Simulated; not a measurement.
# Sr: a line through a two-coordinate scan, part 2 of 2

How does the energy of Sr (P6_3/mmc, No. 194; 2 atoms in the cell) vary with volume per atom, at c/a of the conventional cell = 1.730?

DFT PBEsol, scalar-relativistic, plane waves, PAW.

## (8) Grid point (54.5 Å³, 1.730)

This is Sr in the hcp structure; at room conditions it is fcc.

The input, input.yaml:

```yaml
crystal:
  lattice:
    - [4.1746969619, 0.0, 0.0]
    - [-2.087348481, 3.6153936221, 0.0]
    - [0.0, 0.0, 7.2218082744]
  atoms:
    - { symbol: Sr, position: [0.3333333333, 0.6666666667, 0.25] }
    - { symbol: Sr, position: [0.6666666667, 0.3333333333, 0.75] }
basis:
  ecutwfc: 420
kpoints:
  mp_grid: { grid: [15, 15, 8] }
hamiltonian:
  xc: pbesol
  pseudopotentials: { kind: paw }
scf:
  occupations: { method: gaussian, width: 0.15 }
output:
  forces: true
  stress: true
  eigenvalues: true
```

On the command line:

```sh
$ dft run input.yaml --threads 1 --pin off --max-ram 2048MiB --backend cpu --events-out ev --progress --plain --runs-dir out
```

The program printed (excerpt; [...] marks lines left out):

```text
[...]
SCF converged after 6 iterations
Free energy (F): -6984.411756 eV
[...]
E sigma→0 (E₀):  -6984.397866 eV
Entropy (-TS):   -0.027781 eV (-13.890 meV/atom)
Fermi energy:    5.036115 eV
[...]
--- Forces (eV/Å), atoms counted from 1 ---
  atom   1  Sr     0.00000000     0.00000000    -0.00000000
  atom   2  Sr     0.00000000    -0.00000000     0.00000000
[...]
--- Stress (GPa, compression-positive) ---
       -0.039809      -0.000000       0.000000
       -0.000000      -0.039809       0.000000
        0.000000       0.000000      -1.228806
  P = ⅓ Tr σ = -0.4361 GPa (-4.361 kbar)
--- Band table (eV; the first three rows and the last of 135) ---
  k-point 0: bands = ["-31.4615", "-31.4504", "-13.5388", "-13.3775", "-13.3775", "-13.3635", "-13.3574", "-13.3574", "1.3717", "3.7189", "4.9206", "7.0625", "7.4187", "7.4187"]
[...]
```

Wall time 18 s (1 thread of Arm Neoverse N1, shared host); peak memory 0.44 GiB.

Energy on the map's scale: 10.1 meV/atom.

## (9) Point (56.6 Å³, 1.730)

Changes to input.yaml since step 8:

```diff
@@ -2,5 +2,5 @@
   lattice:
-    - [4.1746969619, 0.0, 0.0]
-    - [-2.087348481, 3.6153936221, 0.0]
-    - [0.0, 0.0, 7.2218082744]
+    - [4.2275430071, 0.0, 0.0]
+    - [-2.1137715036, 3.6611596397, 0.0]
+    - [0.0, 0.0, 7.313226648]
   atoms:
```

On the command line:

```sh
$ dft run input.yaml --threads 1 --pin off --max-ram 2048MiB --backend cpu --events-out ev --progress --plain --runs-dir out
```

The program printed (excerpt; [...] marks lines left out):

```text
Warning: RAYON_NUM_THREADS=1 ignored (pool sized by the plan → 1); use --threads N
[...]
[... 3 set-up lines as earlier in the session ...]
[...]
Crystal: 2 atoms, lattice volume = 113.192 Å³
Basis set: ecut = 420 eV, 2251 PW (Γ), exchange–correlation on 60×60×100 points (8 copies of the dense FFT grid, shifted against one another)
Bands: 14, of which v1, the nominal top of the filled ones, is band 10 counted from 1 (9 counted from 0)
[... 1 set-up line as earlier in the session ...]
Space group: P63/mmc (ITA 194), of the structure as read, at distance tolerance 4.8e-5 Å
k-points: 135 of 1800
[...]
SCF iter   1: F=—  HF=-6984.395797 eV  |F-HF|=—  |Δ(HF+E_count)|=         —  Δρ=1.92e-3  dr2=7.74e-3  ethr=1.77e-3  ⟨swp⟩=8.6  Hψ=13738  notcnv=0
[...]
SCF iter   6: F=-6984.395203 eV  HF=-6984.395203 eV  |F-HF|=3.26e-9  |Δ(HF+E_count)|=   2.02e-8  Δρ=3.38e-6  dr2=1.00e-8  ethr=5.00e-10  ⟨swp⟩=7.2  Hψ=10506  notcnv=0
[...]
SCF converged after 6 iterations
Free energy (F): -6984.395203 eV
[...]
E sigma→0 (E₀):  -6984.381550 eV
Entropy (-TS):   -0.027304 eV (-13.652 meV/atom)
Fermi energy:    4.781981 eV
[...]
--- Forces (eV/Å), atoms counted from 1 ---
  atom   1  Sr     0.00000000    -0.00000000     0.00000000
  atom   2  Sr     0.00000000     0.00000000     0.00000000
[...]
--- Stress (GPa, compression-positive) ---
       -0.454615      -0.000000       0.000000
       -0.000000      -0.454615       0.000000
        0.000000       0.000000      -1.548375
  P = ⅓ Tr σ = -0.8192 GPa (-8.192 kbar)
--- Band table (eV; the first three rows and the last of 135) ---
  k-point 0: bands = ["-31.7933", "-31.7840", "-13.8534", "-13.7129", "-13.7129", "-13.7011", "-13.6954", "-13.6954", "1.1740", "3.4785", "4.6293", "6.7772", "7.1218", "7.1218"]
[...]
```

It took 18 s on 1 thread of Arm Neoverse N1, shared host; peak memory 0.45 GiB.

On the map this point reads 18.4 meV/atom.

## (10) Point (58.7 Å³, 1.730)

Changes to input.yaml since step 9:

```diff
@@ -2,5 +2,5 @@
   lattice:
-    - [4.2275430071, 0.0, 0.0]
-    - [-2.1137715036, 3.6611596397, 0.0]
-    - [0.0, 0.0, 7.313226648]
+    - [4.2790998908, 0.0, 0.0]
+    - [-2.1395499454, 3.7058092108, 0.0]
+    - [0.0, 0.0, 7.4024149011]
   atoms:
```

On the command line:

```sh
$ dft run input.yaml --threads 1 --pin off --max-ram 2048MiB --backend cpu --events-out ev --progress --plain --runs-dir out
```

The program printed (excerpt; [...] marks lines left out):

```text
[...]
SCF converged after 6 iterations
Free energy (F): -6984.369379 eV
[...]
E sigma→0 (E₀):  -6984.355900 eV
Entropy (-TS):   -0.026959 eV (-13.480 meV/atom)
Fermi energy:    4.544553 eV
[...]
--- Forces (eV/Å), atoms counted from 1 ---
  atom   1  Sr     0.00000000    -0.00000000     0.00000000
  atom   2  Sr     0.00000000     0.00000000     0.00000000
[...]
--- Stress (GPa, compression-positive) ---
       -0.810162      -0.000000       0.000000
       -0.000000      -0.810162       0.000000
        0.000000       0.000000      -1.817392
  P = ⅓ Tr σ = -1.1459 GPa (-11.459 kbar)
--- Band table (eV; the first three rows and the last of 135) ---
  k-point 0: bands = ["-32.1057", "-32.0980", "-14.1509", "-14.0280", "-14.0280", "-14.0182", "-14.0126", "-14.0126", "0.9923", "3.2546", "4.3614", "6.5098", "6.8436", "6.8436"]
[...]
```

Wall time 19 s (1 thread of Arm Neoverse N1, shared host); peak memory 0.45 GiB.

On the map this point reads 31.3 meV/atom.

## (11) Changed: ecutrho_ratio 9, mp_grid.shift [0.5, 0.5, 0.5], dispersion d3bj

Changes to input.yaml since step 10:

```diff
@@ -10,4 +10,5 @@
   ecutwfc: 420
+  ecutrho_ratio: 9
 kpoints:
-  mp_grid: { grid: [15, 15, 8] }
+  mp_grid: { grid: [15, 15, 8], shift: [0.5, 0.5, 0.5] }
 hamiltonian:
@@ -15,2 +16,3 @@
   pseudopotentials: { kind: paw }
+  dispersion: d3bj
 scf:
@@ -19,3 +21,3 @@
   forces: true
+  eigenvalues: true
   stress: true
-  eigenvalues: true
```

On the command line:

```sh
$ dft run input.yaml --threads 1 --pin off --max-ram 2048MiB --backend cpu --events-out ev --progress --plain --runs-dir out
```

The program printed (excerpt; [...] marks lines left out):

```text
Warning: crystal.symmetry: narrowed to the stabiliser of the k-point mesh — unitary ops 24 → 8; excluded 16 operations that carry a point of the 15×15×8 mesh (shift [0.5, 0.5, 0.5]) off the mesh (the run samples exactly the mesh kpoints.mp_grid names, as under crystal.symmetry.detect: [...]
Warning: RAYON_NUM_THREADS=1 ignored (pool sized by the plan → 1); use --threads N
[...]
[... 3 set-up lines as earlier in the session ...]
[...]
Crystal: 2 atoms, lattice volume = 117.384 Å³
Basis set: ecut = 420 eV, 2311 PW (Γ), exchange–correlation on 90×90×150 points (8 copies of the dense FFT grid, shifted against one another)
Bands: 14, of which v1, the nominal top of the filled ones, is band 10 counted from 1 (9 counted from 0)
Symmetry: 8 space group operations
k-points: 256 of 1800
[...]
SCF iter   1: F=—  HF=-6984.793782 eV  |F-HF|=—  |Δ(HF+E_count)|=         —  Δρ=1.82e-3  dr2=7.28e-3  ethr=1.77e-3  ⟨swp⟩=8.9  Hψ=26475  notcnv=0
[...]
SCF iter   6: F=-6984.793359 eV  HF=-6984.793359 eV  |F-HF|=4.18e-9  |Δ(HF+E_count)|=   1.45e-8  Δρ=3.53e-6  dr2=1.24e-8  ethr=5.00e-10  ⟨swp⟩=7.3  Hψ=20341  notcnv=0
[...]
SCF converged after 6 iterations
Free energy (F): -6984.793359 eV
[...]
E sigma→0 (E₀):  -6984.780630 eV
Entropy (-TS):   -0.025459 eV (-12.729 meV/atom)
Fermi energy:    4.543398 eV
[...]
--- Forces (eV/Å), atoms counted from 1 ---
  atom   1  Sr     0.00004043    -0.00002334     0.00000000
  atom   2  Sr    -0.00004043     0.00002334     0.00000000
[...]
--- Stress (GPa, compression-positive) ---
       -1.416508      -0.000770       0.000000
       -0.000770      -1.417397       0.000000
        0.000000       0.000000      -2.402118
  P = ⅓ Tr σ = -1.7453 GPa (-17.453 kbar)
--- Band table (eV; the first three rows and the last of 256) ---
  k-point 0: bands = ["-32.1059", "-32.0985", "-14.1485", "-14.0331", "-14.0300", "-14.0209", "-14.0175", "-14.0143", "1.0530", "3.2493", "4.4124", "6.4690", "6.8019", "6.8815"]
[...]
```

Wall time 36 s (1 thread of Arm Neoverse N1, shared host); peak memory 0.69 GiB.

```csv
run,ending,energy change,pressure (GPa),gap (eV),force (eV/Å),cycles,time
step 10,converged,0,-1.1,0.00,0.00,6,19 s
variant,converged,-212.0 meV/atom (offset of the dispersion model),-1.7,0.00,0.00,6,36 s
```

Changing the numerical grids, k-point mesh and dispersion term moves the energy by -212.0 meV/atom, and the pressure goes from -1.1 to -1.7 GPa. Cost: 36 s against 19 s.

## (12) The line in numbers

What follows sums up all 2 parts.

```
volume per atom (Å³)  step  energy (meV/atom)  slope (meV/atom per Å³)  pressure (GPa)
                46.1     3               40.8                    −11.5            1.84
                48.2     4               21.5                     −7.1            1.13
                50.3     5               10.7                     −3.3            0.53
                52.4     7                7.2                     −0.1            0.01
                54.5     8               10.1                      2.7           −0.44
                56.6     9               18.4                      5.1           −0.82
                58.7    10               31.3                      7.2           −1.15
```

Energies count from the relaxed crystal. Slopes come from the forces (and the stress, where the cell changes), not from differences of energies.

```csv
run,outcome
"step 6, run with n_extra_bands 2, mixing.algorithm anderson, mixing.beta 0.7, mixing.ndim 8, ecutwfc left out (against step 5)",0.0 meV/atom
"step 11, run with ecutrho_ratio 9, mp_grid.shift [0.5, 0.5, 0.5], dispersion d3bj (against step 10)",-212.0 meV/atom; the pressure goes from -1.1 to -1.7 GPa
```

The lowest point of the line is at 52.4 Å³, 7.2 meV/atom from the zero. Energies and slopes round the minimum, fitted together, put the minimum at 52.45 Å³, with a curvature of about 1.4 meV/atom per (Å³)². V·d²E/dV² there is about 12 GPa, a bulk modulus under this line's constraint. The well is lopsided: two grid steps out, the energy rises by 14.2 meV/atom towards smaller values and 11.1 meV/atom towards larger ones. The highest point computed, at 46.1 Å³, lies 33.5 meV/atom above the lowest. This is one cut through a surface in two coordinates; the map's lowest point lies off it.
